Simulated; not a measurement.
**BGeNH (doublet): correlated methods under varied settings**

What do other methods and options give for BGeNH (doublet) at this geometry, and how long do they take?

Program: an electronic-structure code, Gaussian basis. Level of theory: the settings change from run to run. These are calculated values, not measurements.

21 further runs of the same task are left out: 9 that didn't finish, 12 set aside as unsound or not needed.

## (1) The geometry

The geometry is a PBE0/def2-TZVP stationary point (not a proven minimum). No spin-orbit coupling is included. The filled d shell of Ge may be among the frozen orbitals whatever the setting's name suggests; the logs give the count.

4 atoms, charge 0, spin multiplicity 2.

Atoms are counted from 1 here; the program's logs count them from 0.

Bond lengths: Ge1–B2 2.217 Å, Ge1–N3 1.849 Å, B2–N3 1.313 Å, B2–H4 1.179 Å. Angles: B2–Ge1–N3 36.3°, Ge1–B2–N3 56.4°, Ge1–B2–H4 140.9°, N3–B2–H4 162.7°, Ge1–N3–B2 87.3°.

Coordinates:

```xyz
4

Ge    0.00000    0.05954    0.50592
B     0.00000    0.45132   -1.67582
N     0.00000   -0.75389   -1.15433
H     0.00000    1.34461   -2.44518
```

## (2) BCCD(T)/cc-pVDZ

The input, in.yaml:

```yaml
crystal:
  periodic: [false, false, false]
  atoms:
    - {symbol: Ge, position_ang: [0.000000, 0.059541, 0.505922]}
    - {symbol: B, position_ang: [0.000000, 0.451319, -1.675815]}
    - {symbol: N, position_ang: [0.000000, -0.753893, -1.154331]}
    - {symbol: H, position_ang: [0.000000, 1.344614, -2.445184]}
basis:
  gaussian: {orbitals: cc-pVDZ}
magnetization: {spin_polarized: false, initial_magnetization: 1}
hamiltonian: {xc: {name: PBE0}}
correlation: {method: bccd_t, electrons: outside_noble_gas}
scf: {lower_state_search: light}
output: {forces: true}
```

Command:

```sh
dft run in.yaml --threads 1 --pin off --events-out ev --progress --plain --max-ram 2393MiB
```

The log of the run, shortened:

```text
Functional definition: PBE0
  name "PBE0"
  cite "Adamo & Barone, J. Chem. Phys. 110, 6158 (1999) doi:10.1063/1.478522"
  cite "Perdew, Burke & Ernzerhof, Phys. Rev. Lett. 77, 3865 (1996) doi:10.1103/PhysRevLett.77.3865"
  parent pbe
[...]
640 factors; integrals over basis functions are off by at most 8.0e-4 eV
[...]
mean field -58688.98601807 eV, -2156.7804553405 hartree, gradient 9.2e-6 eV, S^2 0.750000; 4 other end points of the search recorded, 0 dependent functions left out
[...]
16 core orbitals not correlated: weight in the atoms' cores, before any rotation towards them, 0.998 or more for the frozen orbitals, at most 0.002 for the correlated occupied ones
reference -58640.63069969 eV, -2155.0034301665 hartree; 7, 6 occupied and 37, 38 virtual orbitals, 640 factors
second order -8.92305000 eV of doubles, -0.31716514 eV of singles
cycle   1  -8.84531092 eV  change    3.9e-1 eV  update   1.1e-1
[...]
cycle  15  -9.29942976 eV  change    1.2e-6 eV  update   4.9e-7
perturbative correction -0.45368937 eV, -0.0166727769 hartree
[...]
Total energy: -58650.38381883 eV, -2155.3618506838 hartree
Atom 0 at     0.000000     0.059541     0.505922 Å, force    -0.000000     0.380689     1.120037 eV/Å
Atom 1 at     0.000000     0.451319    -1.675815 Å, force    -0.000000     0.715032    -0.513358 eV/Å
Atom 2 at     0.000000    -0.753893    -1.154331 Å, force     0.000000    -1.373940    -0.419713 eV/Å
Atom 3 at     0.000000     1.344614    -2.445184 Å, force     0.000000     0.278219    -0.186966 eV/Å
Dipole moment:     0.000000     0.280802     0.071096 e Å
```

It took 15 s on 1 thread of Arm Neoverse V2, shared host; peak memory 0.28 GiB.

From the report: correlation -9.7531 eV; largest double amplitude 0.07.

## (3) NEVPT4(SD)(3,7)/STO-3G

The input, in.yaml:

```yaml
crystal:
  periodic: [false, false, false]
  atoms:
    - {symbol: Ge, position_ang: [0.000000, 0.059541, 0.505922]}
    - {symbol: B, position_ang: [0.000000, 0.451319, -1.675815]}
    - {symbol: N, position_ang: [0.000000, -0.753893, -1.154331]}
    - {symbol: H, position_ang: [0.000000, 1.344614, -2.445184]}
basis:
  gaussian: {orbitals: STO-3G}
magnetization: {spin_polarized: false, initial_magnetization: 1}
correlation: {method: fic_nevpt4_sd, electrons: valence, active_space: {window: {electrons: 3, orbitals: 7}, states: [{multiplicity: 2, weights: [1, 0.5, 1, 1]}, {multiplicity: 4, weights: [1]}], root: 0}}
```

Same command.

The log of the run, shortened:

```text
Functional definition: HF
  name "HF"
  cite "Fock, Z. Phys. 61, 126 (1930) doi:10.1007/BF01340294"
  parent pbe
[...]
427 factors; integrals over basis functions are off by at most 4.1e-8 eV
[...]
mean field -57970.67005893 eV, -2130.3828307341 hartree, gradient 2.3e-6 eV, S^2 0.750000; 7 other end points of the search recorded, 0 dependent functions left out
reference -57970.67005893 eV, -2130.3828307341 hartree; 23, 22 occupied and 6, 7 virtual orbitals, 427 factors
state -57971.57681138 eV, -2130.4161532721 hartree
state -57970.58561966 eV, -2130.3797276484 hartree
state -57967.10809289 eV, -2130.2519308965 hartree
state -57966.65134491 eV, -2130.2351457179 hartree
state -57971.57681138 eV, -2130.4161532721 hartree; corrected -57975.24018429 eV, -2130.5507797434 hartree
state -57970.58561966 eV, -2130.3797276484 hartree; corrected -57974.45621918 eV, -2130.5219695570 hartree
[...]
state -57966.07432168 eV, -2130.2139405055 hartree; corrected -57970.34782727 eV, -2130.3709889390 hartree
state -57968.08771707 eV, -2130.2879314212 hartree
state -57968.08771707 eV, -2130.2879314212 hartree; corrected -57972.25600999 eV, -2130.4411133607 hartree
state -57971.13794321 eV, -2130.4000251644 hartree; corrected -57975.29022515 eV, -2130.5526187112 hartree
state -57970.09645175 eV, -2130.3617510591 hartree; corrected -57974.47334283 eV, -2130.5225988396 hartree
state -57966.80486396 eV, -2130.2407874392 hartree; corrected -57971.06014852 eV, -2130.3971662621 hartree
state -57966.07432168 eV, -2130.2139405055 hartree; corrected -57970.34782727 eV, -2130.3709889390 hartree
state -57968.08771707 eV, -2130.2879314212 hartree; corrected -57972.25600999 eV, -2130.4411133607 hartree
WARN: the results are in doubt because another end's mean lies 0.021 eV lower, and its corrected mean 0.903 eV higher
Total energy: -57975.29022515 eV, -2130.5526187112 hartree
In doubt: another end's mean lies 0.021 eV lower, and its corrected mean 0.903 eV higher
```

Wall time 10 s (1 thread of Arm Neoverse V2, shared host).

From the report: 75 determinants; active occupations (of the averaged states) 1.33, 1.07, 0.56, 0.02, 0.01, 0.01, 0.00. Mind the lines of doubt at the end of the log.

## (4) BCCD on ROHF/cc-pVDZ

The input, in.yaml:

```yaml
crystal:
  periodic: [false, false, false]
  atoms:
    - {symbol: Ge, position_ang: [0.000000, 0.059541, 0.505922]}
    - {symbol: B, position_ang: [0.000000, 0.451319, -1.675815]}
    - {symbol: N, position_ang: [0.000000, -0.753893, -1.154331]}
    - {symbol: H, position_ang: [0.000000, 1.344614, -2.445184]}
basis:
  gaussian: {orbitals: cc-pVDZ}
magnetization: {spin_polarized: false, initial_magnetization: 1}
correlation: {method: bccd, electrons: outside_noble_gas}
```

The command is unchanged.

The log of the run, shortened:

```text
Functional definition: HF
  name "HF"
  cite "Fock, Z. Phys. 61, 126 (1930) doi:10.1007/BF01340294"
  parent pbe
[...]
640 factors; integrals over basis functions are off by at most 8.0e-4 eV
[...]
mean field -58641.12149709 eV, -2155.0214666381 hartree, gradient 6.6e-6 eV, S^2 0.750000; 6 other end points of the search recorded, 0 dependent functions left out
[...]
determinant -58641.12149709 eV, -2155.0214666381 hartree, with singles and doubles -58650.11735437 eV, -2155.3520582957 hartree
determinant -58640.19690496 eV, -2154.9874885041 hartree, with singles and doubles -58649.25202692 eV, -2155.3202580985 hartree
16 core orbitals not correlated: weight in the atoms' cores, before any rotation towards them, 0.998 or more for the frozen orbitals, at most 0.003 for the correlated occupied ones
reference -58641.12149709 eV, -2155.0214666381 hartree; 7, 6 occupied and 37, 38 virtual orbitals, 640 factors
second order -8.43536677 eV of doubles, -0.05826982 eV of singles
cycle   1  -8.96180892 eV  change    3.4e-2 eV  update   1.5e-2
[...]
cycle  10  -8.96914552 eV  change    1.4e-7 eV  update   8.5e-6
Total energy: -58650.09064260 eV, -2155.3510766564 hartree
```

It took 6 s on 1 thread of Arm Neoverse V2, shared host.

From the report: correlation -8.9691 eV; largest double amplitude 0.07.

## (5) CCSD(T) on ROHF/cc-pVDZ

Changes to in.yaml since step 4:

```diff
@@ -10,2 +10,4 @@
 magnetization: {spin_polarized: false, initial_magnetization: 1}
-correlation: {method: bccd, electrons: outside_noble_gas}
+correlation: {method: ccsd_t, electrons: outside_noble_gas}
+accuracy: high
+output: {forces: true}
```

Launched as before.

The log of the run, shortened:

```text
Functional definition: HF
  name "HF"
  cite "Fock, Z. Phys. 61, 126 (1930) doi:10.1007/BF01340294"
  parent pbe
[...]
1277 factors; integrals over basis functions are off by at most 4.5e-9 eV
[...]
mean field -58641.12165696 eV, -2155.0214725135 hartree, gradient 5.8e-8 eV, S^2 0.750000; 6 other end points of the search recorded, 0 dependent functions left out
[...]
determinant -58641.12165696 eV, -2155.0214725135 hartree, with singles and doubles -58650.11750851 eV, -2155.3520639601 hartree
determinant -58640.19706778 eV, -2154.9874944876 hartree, with singles and doubles -58649.25218192 eV, -2155.3202637947 hartree
16 core orbitals not correlated: weight in the atoms' cores, before any rotation towards them, 0.998 or more for the frozen orbitals, at most 0.003 for the correlated occupied ones
reference -58641.12165696 eV, -2155.0214725135 hartree; 7, 6 occupied and 37, 38 virtual orbitals, 1277 factors
second order -8.43537651 eV of doubles, -0.05826981 eV of singles
cycle   1  -8.99565860 eV  change    1.9e-4 eV  update   1.5e-3
[...]
cycle  20  -8.99622028 eV  change   5.2e-10 eV  update   1.2e-9
perturbative correction -0.42383720 eV, -0.0155757299 hartree
[...]
Total energy: -58650.54171445 eV, -2155.3676532409 hartree
Atom 0 at     0.000000     0.059541     0.505922 Å, force    -0.000000     0.373150     1.091483 eV/Å
Atom 1 at     0.000000     0.451319    -1.675815 Å, force     0.000000     0.714300    -0.505872 eV/Å
Atom 2 at     0.000000    -0.753893    -1.154331 Å, force    -0.000000    -1.363859    -0.400744 eV/Å
Atom 3 at     0.000000     1.344614    -2.445184 Å, force     0.000000     0.276409    -0.184867 eV/Å
Dipole moment:     0.000000     0.280809     0.071330 e Å
```

Wall time 22 s (1 thread of Arm Neoverse V2, shared host); peak memory 0.36 GiB.

From the report: correlation -9.4201 eV; T1 0.025; largest double amplitude 0.07.

## (6) The runs in one table

Where basis and cores are those of an earlier UCCSDT(Q)/cc-pVDZ run (-58650.6044 eV), and the state is the same kind, the miss against it is given. † marks a result that the program doubts.

| level | correlated | functions | energy (eV) | from UCCSDT(Q) (meV) | time |
| --- | --- | --- | --- | --- | --- |
| BCCD(T)/cc-pVDZ (on PBE0 orbitals) | outside noble gas | 60 | -58650.3838 | 220.6 | 15 s |
| NEVPT4(SD)(3,7)/STO-3G (lowest root of an average) † | valence | 29 | -57975.2902 |  | 10 s |
| BCCD on ROHF/cc-pVDZ | outside noble gas | 60 | -58650.0906 | 513.7 | 6 s |
| CCSD(T) on ROHF/cc-pVDZ | outside noble gas | 60 | -58650.5417 | 62.7 | 22 s |

## (7) Results

```
quantity                          value
    runs                              4
quickest      BCCD on ROHF/cc-pVDZ, 6 s
 slowest  CCSD(T) on ROHF/cc-pVDZ, 22 s
```

Total energies in different bases, with other cores or another treatment of relativity can't be set against each other. CCSD(T) on ROHF/cc-pVDZ took 4 times as long as BCCD on ROHF/cc-pVDZ; the jobs differ in more than the method. Among the correlated runs with a miss given, it spans +63 to +514 meV. Cores frozen from Kohn-Sham orbitals shift the total energy.
